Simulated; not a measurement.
# Bi2Rh3S2: structure and electronic properties, part 2 of 2

The task, for Bi2Rh3S2: find the equilibrium cell.

DFT PBE, scalar-relativistic, plane waves, PAW. The steps go on from the part before.

## (4) Outcome

What follows sums up all 2 parts. Changes of volume or cell count from the first structure of part 1.

```
                                                               quantity                                                                        value
                                            relaxed cell (conventional)  a = 11.486 Å, b = 8.426 Å, c = 8.115 Å, α = 90.00°, β = 133.35°, γ = 90.00°
                                                   space group (0.01 Å)                                                                C2/m (No. 12)
                                                                 volume                                                                20.40 Å³/atom
formation energy (elements from runs with the same settings, not shown)                                                                -0.38 eV/atom
```

Relaxation raised the volume by 1.6 %. Spin-orbit coupling is left out for Bi.

Wall-clock times with 14 atoms in the input: PBE single point, 6.4 s; PBE cell relaxation, 4.5 min. They ran on 8 threads of Intel Xeon at 2.7 GHz. This isn't a like-for-like benchmark. The hosts were shared, and the program was a development build.
